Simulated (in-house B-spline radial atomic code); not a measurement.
# Ga³⁺: a fraction of an electron removed from 3d

How does the PBE energy of Ga³⁺ change when part of an electron is removed from 3d?

The numbers are computed with in-house B-spline radial atomic code version 1 (scalar-relativistic (spin-free one-electron X2C) PBE, spin-polarised, spherical fractional occupations, Fermi nucleus, basis-set limit), except any that are marked as measured or tabulated.

### 1 The system

```
element       : gallium (Z = 31)
charge        : +3
electrons     : 28
configuration : [Ar] 3d10
Hamiltonian   : scalar-relativistic (X2C)
nucleus       : Fermi, rms radius 3.997 fm
```

The outer shells:

[Ar] 3d10
```
[Ar] core
3d [↑↓][↑↓][↑↓][↑↓][↑↓]
```

Where spins are not typed, each open shell is filled with up spins first.

### 2 The start, at fraction 0

Input settings:

```ini
Z = 31
electrons = 28.0
configuration = [Ar] 3d10
hamiltonian = x2c
method = pbe,pbe
spin_polarised = True
nucleus = fermi
rms_radius = 3.9973
mass_number = 69
atomic_mass = 68.925573528
speed_of_light = 137.035999084
```

### 3 0.06 electron removed from 3d

Settings: those of step 2 with these lines changed.

```diff
@@ -1,4 +1,4 @@
 Z = 31
-electrons = 28.0
-configuration = [Ar] 3d10
+electrons = 27.939999999999998
+configuration = [Ar] 3d9.94
 hamiltonian = x2c
```

### 4 0.23 electron removed from 3d

Settings: those of step 3 with these lines changed.

```diff
@@ -1,4 +1,4 @@
 Z = 31
-electrons = 27.939999999999998
-configuration = [Ar] 3d9.94
+electrons = 27.77
+configuration = [Ar] 3d9.77
 hamiltonian = x2c
```

### 5 0.29 electron removed from 3d

Settings: those of step 4 with these lines changed.

```diff
@@ -1,4 +1,4 @@
 Z = 31
-electrons = 27.77
-configuration = [Ar] 3d9.77
+electrons = 27.71
+configuration = [Ar] 3d9.71
 hamiltonian = x2c
```

### 6 0.4 electron removed from 3d

Settings: those of step 5 with these lines changed.

```diff
@@ -1,4 +1,4 @@
 Z = 31
-electrons = 27.71
-configuration = [Ar] 3d9.71
+electrons = 27.6
+configuration = [Ar] 3d9.6
 hamiltonian = x2c
```

### 7 0.5 electron removed from 3d

Settings: those of step 6 with these lines changed.

```diff
@@ -1,4 +1,4 @@
 Z = 31
-electrons = 27.6
-configuration = [Ar] 3d9.6
+electrons = 27.5
+configuration = [Ar] 3d9.5
 hamiltonian = x2c
```

### 8 0.62 electron removed from 3d

Settings: those of step 7 with these lines changed.

```diff
@@ -1,4 +1,4 @@
 Z = 31
-electrons = 27.5
-configuration = [Ar] 3d9.5
+electrons = 27.380000000000003
+configuration = [Ar] 3d9.38
 hamiltonian = x2c
```

### 9 0.67 electron removed from 3d

Settings: those of step 8 with these lines changed.

```diff
@@ -1,4 +1,4 @@
 Z = 31
-electrons = 27.380000000000003
-configuration = [Ar] 3d9.38
+electrons = 27.33
+configuration = [Ar] 3d9.33
 hamiltonian = x2c
```

### 10 0.77 electron removed from 3d

Settings: those of step 9 with these lines changed.

```diff
@@ -1,4 +1,4 @@
 Z = 31
-electrons = 27.33
-configuration = [Ar] 3d9.33
+electrons = 27.23
+configuration = [Ar] 3d9.23
 hamiltonian = x2c
```

### 11 0.93 electron removed from 3d

Settings: those of step 10 with these lines changed.

```diff
@@ -1,4 +1,4 @@
 Z = 31
-electrons = 27.23
-configuration = [Ar] 3d9.23
+electrons = 27.07
+configuration = [Ar] 3d9.07
 hamiltonian = x2c
```

### 12 1 electron removed from 3d

Settings: those of step 11 with these lines changed.

```diff
@@ -1,4 +1,4 @@
 Z = 31
-electrons = 27.07
-configuration = [Ar] 3d9.07
+electrons = 27.0
+configuration = [Ar] 3d9
 hamiltonian = x2c
```

**Question.** How does the energy change with the fraction, and which way and how far does it bend from the straight line between the ends?

The runs gave:

| fraction | energy change (eV) | less the straight line (eV) | level 3d down (eV) | sum of <r²> (bohr²) |
| --- | --- | --- | --- | --- |
| 0 | 0.0000 | 0.0000 | -52.480 | 12.571 |
| 0.06 | 3.1873 | -0.6260 | -53.763 | 12.448 |
| 0.23 | 12.6392 | -1.9782 | -57.449 | 12.112 |
| 0.29 | 16.1257 | -2.3050 | -58.767 | 11.998 |
| 0.4 | 22.7241 | -2.6975 | -61.208 | 11.793 |
| 0.5 | 28.9569 | -2.8201 | -63.453 | 11.611 |
| 0.62 | 36.7344 | -2.6691 | -66.178 | 11.400 |
| 0.67 | 40.0720 | -2.5092 | -67.324 | 11.314 |
| 0.77 | 46.9196 | -2.0169 | -69.634 | 11.145 |
| 0.93 | 58.3597 | -0.7455 | -73.377 | 10.883 |
| 1 | 63.5540 | 0.0000 | -75.033 | 10.772 |

What this shows: From fraction 0 to 1 the energy changes by 63.554 eV. It sags under the straight line by up to 2.82 eV (at 0.5); exact theory is straight between whole electron numbers, so this convex bend is an error (delocalisation) that favours fractional charges. Slater's transition state, the slope from the orbital energy at fraction 0.5 (Janak's theorem), gives 63.453 eV for the whole step. The tabulated ionisation energy is 63.241 ± 0.009 eV (measured; NIST Atomic Spectra Database), so the whole step is off by +0.31 eV, and minus the highest level at fraction 0 (52.480 eV) by -10.76 eV. Spin-orbit coupling is left out.

**Sources of the measured values.**

From NIST Atomic Spectra Database: ionisation energy of Ga³⁺ 63.241 ± 0.009 eV.

Cost: 11 timed runs behind this took 0.12 to 0.13 s of wall time each (median 0.12 s), on one thread (processor not recorded).
